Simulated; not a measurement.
# Al2Te5: the cell at several levels of theory, part 2 of 2

Plane waves. The steps go on from the part before.

### 3 Relaxation with r2SCAN+rVV10

The cell of step 2 is the starting point.

input.yaml

```yaml
crystal:
  lattice:
    - [6.6817931705, -2.0797673506, 0.0953887028]
    - [6.6817931705, 2.0797673506, 0.0953887028]
    - [-5.7972730236, 0.0, 7.6653702687]
  atoms:
    - { symbol: Al, position: [0.374078669, 0.374078669, 0.5980325887] }
    - { symbol: Al, position: [0.625921331, 0.625921331, 0.4019674113] }
    - { symbol: Te, position: [0.596774728, 0.596774728, 0.8795544527] }
    - { symbol: Te, position: [0.403225272, 0.403225272, 0.1204455473] }
    - { symbol: Te, position: [0.0, 0.0, 0.0] }
    - { symbol: Te, position: [0.180972172, 0.180972172, 0.6135265641] }
    - { symbol: Te, position: [0.819027828, 0.819027828, 0.3864734359] }
kpoints:
  mp_grid: { grid: [6, 6, 4] }
hamiltonian:
  xc: r2scan
  dispersion: rvv10
scf:
  occupations: { method: fermi_dirac, width: 0.02 }
relax:
  f_tol: 0.005
  cell: {}
```

Run with:

```sh
dft run input.yaml --threads 4 --pin off --max-ram 5529MiB --backend cpu --events-out ev --progress --plain --runs-dir out
```

What it wrote:

```text
Warning: RAYON_NUM_THREADS=4 ignored (pool sized by the plan → 4); use --threads N
basis.fft_grid_basis auto: the FFT boxes are laid along the combinations [[1, -1, 0], [0, 1, 0], [1, 0, 1]] of the cell's own vectors, 4.160, 6.999 and 8.083 Å long. The dense box has 36×60×72 points. Along the cell's own vectors, as sized, it would have 60×60×80, 1.85 times as many. Of the 4 symmetry operations that the crystal satisfies within crystal.symmetry.tolerance (time reversal apart; of a slab, those that keep its plane) the dense box along the cell's own vectors carries 4, and the one as laid loses 2 of those. basis.fft_grid_basis: typed keeps the cell's own vectors: state it where this run's energies or levels are differenced outside the engine with another run's, or held beside a run that keeps those vectors.
Engine: dft, aarch64-unknown-linux-gnu
Pseudopotentials: kind: paw
Pseudopotential: Al, paw, valence charge 3, recommended cutoff 500 eV (meta_gga), Al.paw
Pseudopotential: Te, paw, valence charge 16, recommended cutoff 500 eV (meta_gga), Te.paw
Functional definition: r2SCAN+rVV10
  parameter k0 = 0.174
  parameter k1 = 0.065
  parameter a1 = 4.9479
  exchange = r2scan_x(k0 = k0, k1 = k1, a1 = a1)
  correlation = r2scan_c + rvv10(11.95, 0.0093)
Crystal: 7 atoms, lattice volume = 215.345 Å³
Basis set: ecut = 500 eV, 5489 PW (Γ), FFT grids on a1−a2, a2, a1+a3, exchange–correlation on 144×240×288 points (64 copies of the dense FFT grid, shifted against one another)
Bands: 52, of which v1, the nominal top of the filled ones, is band 43 counted from 1 (42 counted from 0)
Symmetry: 4 space group operations
Space group: C2/m (ITA 12), of the structure as read, at distance tolerance 6.0e-5 Å
k-points: 47 of 144
Non-local potential: Al, projectors of the file, l = 0: 2, l = 1: 2, l = 2: 1
Non-local potential: Te, projectors of the file, l = 0: 2, l = 1: 2, l = 2: 2, l = 3: 2
PAW form: soft (Blöchl's): semilocal exchange-correlation on the pseudo side does not see the compensation charge
rVV10 density: all electrons in the spheres
PAW frozen core: Al, regenerated for the run's functional (the file was generated under x = pbe(κ = 0.804, μ = 0.2195149727645171), c = pbe(β = 0.06672455060314922))
PAW frozen core: Te, regenerated for the run's functional (the file was generated under x = pbe(κ = 0.804, μ = 0.2195149727645171), c = pbe(β = 0.06672455060314922))
PAW one-centre angular grid: Al, 302 points (default); XC on 160 Gauss nodes
PAW one-centre angular grid: Te, 590 points (default); XC on 160 Gauss nodes
Initial density: superposition of atomic densities (neutral atoms: chi_scale 0, normalization atom), corrected by the library's trained network
Initial wavefunctions: pseudopotential atomic-orbital guess
Functional: x = r2scan, c = r2scan + rvv10(b = 11.95, C = 0.0093); τ floored in thin density (d = 2e-4 eV/Å³)
SCF iter   1: F=—  HF=-36046.618911 eV  |F-HF|=—  |Δ(HF+E_count)|=         —  Δρ=3.21e-3  dr2=5.71e-2  dr2_τ=1.40e-2  ethr=1.77e-3  ⟨swp⟩=7.9  Hψ=10168  notcnv=0  defer=2
preconditioner: auto → Resta (q_TF=auto, 2.341 Å⁻¹)  ε∞=4.0  [insulator: Δε(μ)=1.076 eV  Ē_g=8.727 eV  σ=0.020 eV  W_gap=1.00  n_scr=50 (ndim 8)  ℏωp=15.2 eV  f_vac=0.007  D(μ)=0.00/eV (n_scr^D=0)  ε∞_Penn≈4.0]
SCF iter   2: F=—  HF=-36046.669990 eV  |F-HF|=—  |Δ(HF+E_count)|=   5.11e-2  Δρ=1.95e-3  dr2=1.35e-2  dr2_τ=1.28e-4  ethr=6.64e-5  ⟨swp⟩=3.0  Hψ=4112  notcnv=0  defer=173
SCF iter   3: F=—  HF=-36046.669039 eV  |F-HF|=—  |Δ(HF+E_count)|=   9.52e-4  Δρ=5.18e-4  dr2=4.46e-4  dr2_τ=3.39e-5  ethr=1.57e-5  ⟨swp⟩=4.0  Hψ=4668  notcnv=0  defer=126
automatic band count: iteration 3 solves 51 bands in place of 52: the levels show a gap, and the empty bands left out lie too high to hold charge; the band table lists the bands solved (type scf.n_extra_bands for more)
SCF iter   4: F=—  HF=-36046.669001 eV  |F-HF|=—  |Δ(HF+E_count)|=   3.76e-5  Δρ=1.55e-4  dr2=5.73e-5  dr2_τ=1.22e-6  ethr=5.19e-7  ⟨swp⟩=2.0  Hψ=4057  notcnv=0  defer=126
SCF iter   5: F=—  HF=-36046.668968 eV  |F-HF|=—  |Δ(HF+E_count)|=   3.37e-5  Δρ=3.57e-5  dr2=4.24e-6  dr2_τ=6.20e-8  ethr=6.66e-8  ⟨swp⟩=2.0  Hψ=2971  notcnv=0  defer=126
SCF iter   6: F=—  HF=-36046.668969 eV  |F-HF|=—  |Δ(HF+E_count)|=   1.34e-6  Δρ=1.01e-5  dr2=3.29e-7  dr2_τ=3.55e-9  ethr=4.93e-9  ⟨swp⟩=2.0  Hψ=4198  notcnv=0  defer=126
SCF iter   7: F=-36046.668969 eV  HF=-36046.668969 eV  |F-HF|=3.34e-8  |Δ(HF+E_count)|=   1.45e-7  Δρ=3.72e-6  dr2=6.21e-8  dr2_τ=4.86e-10  ethr=1.16e-10  ⟨swp⟩=5.0  Hψ=8162  notcnv=0
SCF 1 converged in 7 iterations: F = -36046.668969 eV  dr2 = 6.21e-8
relax step   1: F+E_penalty+E_count = -36046.66896908 eV  Δ(F+E_penalty+E_count) = +0.000e0 eV  max|allowed force component| = 1.579e-1 eV/Å  Δτ_max = 0.0000 Å  P = +0.645 GPa  Ω = 215.345 Å³  (7 SCF iters, dr2 threshold 1.00e-7 eV, accepted)
Crystal: 7 atoms, lattice volume = 239.751 Å³
Basis set: ecut = 500 eV, 6073 PW (Γ), FFT grids on a1−a2, a2, a1+a3, exchange–correlation on 144×240×288 points (64 copies of the dense FFT grid, shifted against one another)
rVV10 density: all electrons in the spheres
Initial density: handed on by an earlier stage of this run
Initial wavefunctions: those handed on with the density
iter 1 solved again at ethr=1.43e-4 eV; its pass at ethr=3.10e-3 eV (dr2=1.23e-1 eV) is discarded
SCF iter   1: F=—  HF=-36044.372019 eV  |F-HF|=—  |Δ(HF+E_count)|=         —  Δρ=7.40e-3  dr2=1.25e-1  dr2_τ=1.39e0  ethr=1.43e-4  ⟨swp⟩=2.3  Hψ=13438  notcnv=0
automatic band count: iteration 1 solves 50 bands in place of 52: the levels show a gap, and the empty bands left out lie too high to hold charge; the band table lists the bands solved (type scf.n_extra_bands for more)
preconditioner: auto → Resta (q_TF=auto, 2.300 Å⁻¹)  ε∞=4.1  [insulator: Δε(μ)=1.166 eV  Ē_g=8.170 eV  σ=0.020 eV  W_gap=1.00  n_scr=50 (ndim 8)  ℏωp=14.4 eV  f_vac=0.069  D(μ)=0.00/eV (n_scr^D=0)  ε∞_Penn≈4.1]
SCF iter   2: F=—  HF=-36046.624025 eV  |F-HF|=—  |Δ(HF+E_count)|=    2.25e0  Δρ=4.66e-3  dr2=7.82e-2  dr2_τ=1.21e-3  ethr=1.43e-4  ⟨swp⟩=4.7  Hψ=5418  notcnv=0  defer=3
SCF iter   3: F=—  HF=-36046.612885 eV  |F-HF|=—  |Δ(HF+E_count)|=   1.11e-2  Δρ=2.79e-3  dr2=2.02e-2  dr2_τ=1.17e-4  ethr=9.10e-5  ⟨swp⟩=3.0  Hψ=3127  notcnv=0  defer=84
SCF iter   4: F=—  HF=-36046.612248 eV  |F-HF|=—  |Δ(HF+E_count)|=   6.37e-4  Δρ=6.71e-4  dr2=3.11e-3  dr2_τ=1.86e-5  ethr=2.35e-5  ⟨swp⟩=3.0  Hψ=3569  notcnv=0  defer=84
SCF iter   5: F=—  HF=-36046.611907 eV  |F-HF|=—  |Δ(HF+E_count)|=   3.41e-4  Δρ=3.72e-4  dr2=8.83e-4  dr2_τ=2.95e-6  ethr=3.62e-6  ⟨swp⟩=1.8  Hψ=2634  notcnv=0  defer=84
SCF iter   6: F=—  HF=-36046.611782 eV  |F-HF|=—  |Δ(HF+E_count)|=   1.25e-4  Δρ=1.23e-4  dr2=7.38e-5  dr2_τ=2.83e-7  ethr=1.03e-6  ⟨swp⟩=2.0  Hψ=2810  notcnv=0  defer=84
SCF iter   7: F=—  HF=-36046.611730 eV  |F-HF|=—  |Δ(HF+E_count)|=   5.18e-5  Δρ=3.08e-5  dr2=5.25e-6  dr2_τ=2.75e-8  ethr=8.58e-8  ⟨swp⟩=2.6  Hψ=3551  notcnv=0  defer=84
SCF iter   8: F=—  HF=-36046.611730 eV  |F-HF|=—  |Δ(HF+E_count)|=   4.75e-7  Δρ=1.32e-5  dr2=1.22e-6  dr2_τ=6.97e-9  ethr=6.11e-9  ⟨swp⟩=2.0  Hψ=2713  notcnv=0  defer=84
SCF iter   9: F=-36046.611730 eV  HF=-36046.611730 eV  |F-HF|=8.93e-8  |Δ(HF+E_count)|=   2.44e-7  Δρ=4.13e-6  dr2=1.25e-7  dr2_τ=3.82e-10  ethr=8.14e-10  ⟨swp⟩=5.0  Hψ=7989  notcnv=0
SCF 2 converged in 9 iterations: F = -36046.611730 eV  dr2 = 1.25e-7
relax step   2: F+E_penalty+E_count = -36046.61172969 eV  Δ(F+E_penalty+E_count) = +5.724e-2 eV  max|allowed force component| = 5.194e-1 eV/Å  Δτ_max = 0.1989 Å  P = +0.345 GPa  Ω = 239.751 Å³  energy of the carried Pulay correction = -2.085e-3 eV  (9 SCF iters, dr2 threshold 7.00e-7 eV, rejected (line search))
Crystal: 7 atoms, lattice volume = 227.090 Å³
Basis set: ecut = 500 eV, 5769 PW (Γ), FFT grids on a1−a2, a2, a1+a3, exchange–correlation on 144×240×288 points (64 copies of the dense FFT grid, shifted against one another)
rVV10 density: all electrons in the spheres
iter 1 solved again at ethr=3.05e-5 eV; its pass at ethr=3.10e-3 eV (dr2=2.62e-2 eV) is discarded
SCF iter   1: F=—  HF=-36046.685828 eV  |F-HF|=—  |Δ(HF+E_count)|=         —  Δρ=3.87e-3  dr2=2.74e-2  dr2_τ=4.37e-1  ethr=3.05e-5  ⟨swp⟩=2.8  Hψ=12330  notcnv=0
automatic band count: iteration 1 solves 50 bands in place of 52: the levels show a gap, and the empty bands left out lie too high to hold charge; the band table lists the bands solved (type scf.n_extra_bands for more)
preconditioner: auto → Resta (q_TF=auto, 2.321 Å⁻¹)  ε∞=4.2  [insulator: Δε(μ)=1.082 eV  Ē_g=8.268 eV  σ=0.020 eV  W_gap=1.00  n_scr=50 (ndim 8)  ℏωp=14.8 eV  f_vac=0.014  D(μ)=0.00/eV (n_scr^D=0)  ε∞_Penn≈4.2]
SCF iter   2: F=—  HF=-36046.712560 eV  |F-HF|=—  |Δ(HF+E_count)|=   2.67e-2  Δρ=2.59e-3  dr2=1.01e-2  dr2_τ=1.41e-4  ethr=3.05e-5  ⟨swp⟩=3.8  Hψ=4692  notcnv=0
SCF iter   3: F=—  HF=-36046.715061 eV  |F-HF|=—  |Δ(HF+E_count)|=   2.50e-3  Δρ=6.88e-4  dr2=9.90e-4  dr2_τ=3.03e-5  ethr=1.17e-5  ⟨swp⟩=2.5  Hψ=3507  notcnv=0
SCF iter   4: F=—  HF=-36046.715244 eV  |F-HF|=—  |Δ(HF+E_count)|=   1.83e-4  Δρ=1.70e-4  dr2=9.23e-5  dr2_τ=1.26e-6  ethr=1.15e-6  ⟨swp⟩=2.3  Hψ=3528  notcnv=0
SCF iter   5: F=—  HF=-36046.715264 eV  |F-HF|=—  |Δ(HF+E_count)|=   1.99e-5  Δρ=8.52e-5  dr2=2.35e-5  dr2_τ=1.71e-7  ethr=1.07e-7  ⟨swp⟩=2.0  Hψ=3072  notcnv=0
SCF iter   6: F=—  HF=-36046.715265 eV  |F-HF|=—  |Δ(HF+E_count)|=   1.31e-6  Δρ=2.09e-5  dr2=1.27e-6  dr2_τ=2.58e-8  ethr=2.73e-8  ⟨swp⟩=2.0  Hψ=3100  notcnv=0
SCF iter   7: F=—  HF=-36046.715225 eV  |F-HF|=—  |Δ(HF+E_count)|=   4.03e-5  Δρ=5.38e-6  dr2=1.10e-7  dr2_τ=1.96e-9  ethr=1.48e-9  ⟨swp⟩=2.0  Hψ=3666  notcnv=0
SCF iter   8: F=—  HF=-36046.715225 eV  |F-HF|=—  |Δ(HF+E_count)|=   1.15e-8  Δρ=1.60e-6  dr2=6.78e-9  dr2_τ=1.90e-10  ethr=1.28e-10  ⟨swp⟩=2.6  Hψ=3811  notcnv=0
SCF iter   9: F=—  HF=-36046.715225 eV  |F-HF|=—  |Δ(HF+E_count)|=   1.44e-9  Δρ=2.31e-7  dr2=1.75e-10  dr2_τ=1.94e-12  ethr=7.89e-12  ⟨swp⟩=2.9  Hψ=4090  notcnv=0
SCF iter  10: F=-36046.715225 eV  HF=-36046.715225 eV  |F-HF|=7.28e-12  |Δ(HF+E_count)|=  8.73e-11  Δρ=6.40e-8  dr2=1.13e-11  dr2_τ=2.68e-13  ethr=1.00e-12  ⟨swp⟩=5.0  Hψ=8177  notcnv=0
SCF 3 converged in 10 iterations: F = -36046.715225 eV  dr2 = 1.13e-11
relax step   3: F+E_penalty+E_count = -36046.71522514 eV  Δ(F+E_penalty+E_count) = -4.626e-2 eV  max|allowed force component| = 6.024e-2 eV/Å  Δτ_max = 0.0917 Å  P = +0.043 GPa  Ω = 227.090 Å³  energy of the carried Pulay correction = -1.032e-3 eV  (10 SCF iters, accepted)
[... 12 lines left out ...]
relax step   4: F+E_penalty+E_count = -36046.71779097 eV  Δ(F+E_penalty+E_count) = -2.566e-3 eV  max|allowed force component| = 2.911e-2 eV/Å  Δτ_max = 0.0262 Å  P = -0.016 GPa  Ω = 227.131 Å³  energy of the carried Pulay correction = -1.035e-3 eV  (6 SCF iters, dr2 threshold 2.27e-7 eV, accepted)
[... 13 lines left out ...]
relax step   5: F+E_penalty+E_count = -36046.71836921 eV  Δ(F+E_penalty+E_count) = -5.782e-4 eV  max|allowed force component| = 2.196e-2 eV/Å  Δτ_max = 0.0169 Å  P = +0.035 GPa  Ω = 227.081 Å³  energy of the carried Pulay correction = -1.031e-3 eV  (6 SCF iters, dr2 threshold 5.30e-8 eV, accepted)
[... 12 lines left out ...]
relax step   6: F+E_penalty+E_count = -36046.71856107 eV  Δ(F+E_penalty+E_count) = -1.919e-4 eV  max|allowed force component| = 2.290e-3 eV/Å  Δτ_max = 0.0031 Å  P = +0.002 GPa  Ω = 227.145 Å³  energy of the carried Pulay correction = -1.037e-3 eV  (5 SCF iters, dr2 threshold 3.01e-8 eV, accepted)
rVV10 density: all electrons in the spheres
Initial wavefunctions: pseudopotential atomic-orbital guess (no wavefunctions were taken with the density)
iter 1 solved again at ethr=7.02e-7 eV; its pass at ethr=3.10e-3 eV (dr2=6.04e-4 eV) is discarded
SCF iter   1: F=—  HF=-36046.719748 eV  |F-HF|=—  |Δ(HF+E_count)|=         —  Δρ=6.17e-5  dr2=4.43e-7  dr2_τ=2.33e-6  ethr=7.02e-7  ⟨swp⟩=3.3  Hψ=16413  notcnv=0
eigensolver tolerance schedule: the retry pair's looser diagonalisation over-reported the residual by 1361.97 of it (diagonalisation noise at 0.45 of the residual, at the tolerance the schedule requests for it); recorded, not acted on — ethr = c·dr2/N_el stays at c = 1.0e-1
preconditioner: auto → Resta (q_TF=auto, 2.321 Å⁻¹)  ε∞=3.9  [insulator: Δε(μ)=1.166 eV  Ē_g=8.668 eV  σ=0.020 eV  W_gap=1.00  n_scr=50 (ndim 8)  ℏωp=14.8 eV  f_vac=0.017  D(μ)=0.00/eV (n_scr^D=0)  ε∞_Penn≈3.9]
SCF iter   2: F=—  HF=-36046.719798 eV  |F-HF|=—  |Δ(HF+E_count)|=   5.00e-5  Δρ=3.11e-5  dr2=1.05e-7  dr2_τ=7.09e-7  ethr=5.15e-10  ⟨swp⟩=3.0  Hψ=4893  notcnv=0
SCF iter   3: F=—  HF=-36046.719807 eV  |F-HF|=—  |Δ(HF+E_count)|=   9.20e-6  Δρ=4.35e-6  dr2=5.10e-9  dr2_τ=1.20e-8  ethr=1.22e-10  ⟨swp⟩=3.0  Hψ=4524  notcnv=0
SCF iter   4: F=—  HF=-36046.719807 eV  |F-HF|=—  |Δ(HF+E_count)|=   1.66e-7  Δρ=3.54e-7  dr2=1.57e-10  dr2_τ=7.34e-11  ethr=5.93e-12  ⟨swp⟩=2.0  Hψ=3290  notcnv=0
SCF iter   5: F=-36046.719807 eV  HF=-36046.719807 eV  |F-HF|=1.46e-10  |Δ(HF+E_count)|=  5.09e-10  Δρ=1.42e-7  dr2=2.49e-11  dr2_τ=1.12e-11  ethr=1.00e-12  ⟨swp⟩=5.0  Hψ=8246  notcnv=0
SCF 7 converged in 5 iterations: F = -36046.719807 eV  dr2 = 2.49e-11
relax step   7: F+E_penalty+E_count = -36046.71980747 eV  Δ(F+E_penalty+E_count) = -1.246e-3 eV  max|allowed force component| = 2.271e-3 eV/Å  Δτ_max = 0.0000 Å  P = +0.006 GPa  Ω = 227.145 Å³  stress off target by 1.32e-2 GPa  SCF on the basis re-selected at this cell (its energy is not comparable with the rows above)  (5 SCF iters)
basis re-selected at this cell: Δ(F+E_penalty+E_count) = -1.246e-3 eV, ΔP = +0.004 GPa vs the last step (what re-selecting the basis moved, of the pressure what is left beyond the Pulay correction that the steps carried, after the strain that the cell walked since its last selection, with what the two solves' SCF thresholds leave and, on support functions, any second-order correction that the steps lacked; it is no measure of the basis error at this ecutwfc). This SCF's stress stands 1.32e-2 GPa from its target on what of the cell is left free (relax.cell.stress_tol is 5.00e-2 GPa) and its largest allowed force component is 2.27e-3 eV/Å (relax.f_tol is 5.00e-3 eV/Å): within both
SCF converged after 5 iterations
Free energy (F): -36046.719807 eV
Harris-Foulkes:  -36046.719807 eV  (|F-HF|=1.46e-10)
Internal energy: -36046.719807 eV  (E = F + TS)
E sigma→0 (E₀):  -36046.719807 eV
Fermi energy:    7.261319 eV
--- Per-component energies (eV) ---
  E_band       = -1480.127585
  E_kinetic    = 944.782278
  E_local      = -7438.982497  (includes V_loc(G=0)·N_el)
  E_nonlocal   = -1532.224553
  E_hartree    = 4545.329543
  E_xc         = -636.710031
  E_vxc        = -616.397187  (∫ρ·V_xc dr)
  E_paw        = -24378.521001  (= ΣΔE_a)
  E_vpaw       = -1964.476626  (= ΣTr[D̂ρ^β])
  E_aug_tail   = 0.000082  (compensation charges beyond the density's cutoff)
  E_vtau       = 36.511993  (kinetic-family band-sum trace: ∫τ·v_τ [+ j·A + Jᵃ·Aᵃ] dr)
  E_ewald      = -7551.697690
  E_core_change = 1.304061  (= ΣΔE_core)
  E_smearing   = -0.000000  (= −TS)
  E_closure    = -0.000000  (closes the sum)
  Σ components = -36046.719807   (vs F -36046.719807, Δ=0.00e0)
--- Forces (eV/Å), atoms counted from 1 ---
  atom   1  Al     0.00113188     0.00000000     0.00227089
  atom   2  Al    -0.00113188     0.00000000    -0.00227089
  atom   3  Te     0.00025760     0.00000000     0.00108046
  atom   4  Te    -0.00025760     0.00000000    -0.00108046
  atom   5  Te     0.00000000     0.00000000     0.00000000
  atom   6  Te     0.00122079     0.00000000     0.00103616
  atom   7  Te    -0.00122079     0.00000000    -0.00103616
  max |Σ_I F_I| component: 4.34e-19 eV/Å
--- Stress (GPa, compression-positive) ---
        0.000812       0.000000       0.003627
        0.000000       0.004748       0.000000
        0.003638       0.000000       0.012156
  P = ⅓ Tr σ = 0.0059 GPa (0.059 kbar)
--- Relaxed structure (6 steps of the walk, 5 accepted, 1 SCFs on fresh bases) ---
  F+E_penalty+E_count = -36046.71980747 eV   max|allowed force component| = 2.271e-3 eV/Å   (the final SCF, on the basis selected at the relaxed cell)
  cell:  # Å, volume = 227.1449 Å³
    - [6.8433080076885275, -2.086556355538811, 0.05042909714902239]
    - [6.8433080076885275, 2.086556355538811, 0.050429097149022405]
    - [-5.992472418864652, 3.2080549819185193e-17, 7.909679631206552]
  atoms:
    - { symbol: Al, position: [0.37255512069488084, 0.37255512069488084, 0.596935507296674] }
    - { symbol: Al, position: [0.6274448793051193, 0.6274448793051193, 0.403064492703326] }
    - { symbol: Te, position: [0.5884874232280234, 0.5884874232280234, 0.8754682242726712] }
    - { symbol: Te, position: [0.41151257677197695, 0.41151257677197695, 0.12453177572732888] }
    - { symbol: Te, position: [3.6807803253501674e-20, 3.680780325350167e-20, 3.141342606735628e-20] }
    - { symbol: Te, position: [0.18195375120467822, 0.18195375120467822, 0.6072412360488937] }
    - { symbol: Te, position: [0.8180462487953218, 0.8180462487953218, 0.39275876395110665] }
```

Run time: 2.7 min. Hardware: 4 threads of Arm Neoverse V1, shared host; peak memory 1.5 GiB.

Ionic steps:

| step | energy change (meV/atom) | largest force (eV/Å) | pressure (GPa) | volume (Å³/atom) |
| --- | --- | --- | --- | --- |
| 1 | 0.0 | 0.1579 | 0.64 | 30.764 |
| 2* | 8.2 | 0.5194 | 0.35 | 34.250 |
| 3 | -6.6 | 0.0602 | 0.04 | 32.441 |
| 4 | -7.0 | 0.0291 | -0.02 | 32.447 |
| 5 | -7.1 | 0.0220 | 0.03 | 32.440 |
| 6 | -7.1 | 0.0023 | 0.00 | 32.449 |
| 7 | -7.3 | 0.0023 | 0.01 | 32.449 |

A star marks a trial step that the optimiser took back.

Step 7 solves the same cell on a plane-wave basis chosen anew, so the energy can jump there without a move.

The table lists every geometry solved, with passes on a fresh basis, whose energies don't compare exactly with the rows above.

```
                        before    after   change
                a (Å)   13.365   13.687  +2.41 %
                b (Å)    4.160    4.173  +0.33 %
                c (Å)    9.611    9.923  +3.25 %
                β (°)  126.282  126.726  +0.35 %
     volume (Å³/atom)   30.764   32.449  +5.48 %
shortest distance (Å)    2.578    2.570  -0.33 %
          space group     C2/m     C2/m     same
```

### 4 All levels compared

This closing draws on all 2 parts.

```
       level   a (Å)  b (Å)  c (Å)    β (°)  volume (Å³/atom)  space group  SCF geometries
  PBE-D3(BJ)  13.365  4.160  9.611  126.282            30.764         C2/m               7
r2SCAN+rVV10  13.687  4.173  9.923  126.726            32.449         C2/m               7
```

**Reading.** From the start to the first minimum the volume moved by -10.4 %. PBE-D3(BJ) gives the smallest cell and r2SCAN+rVV10 the largest; they differ by 5.5 % in volume, a mean of 1.8 % in length.
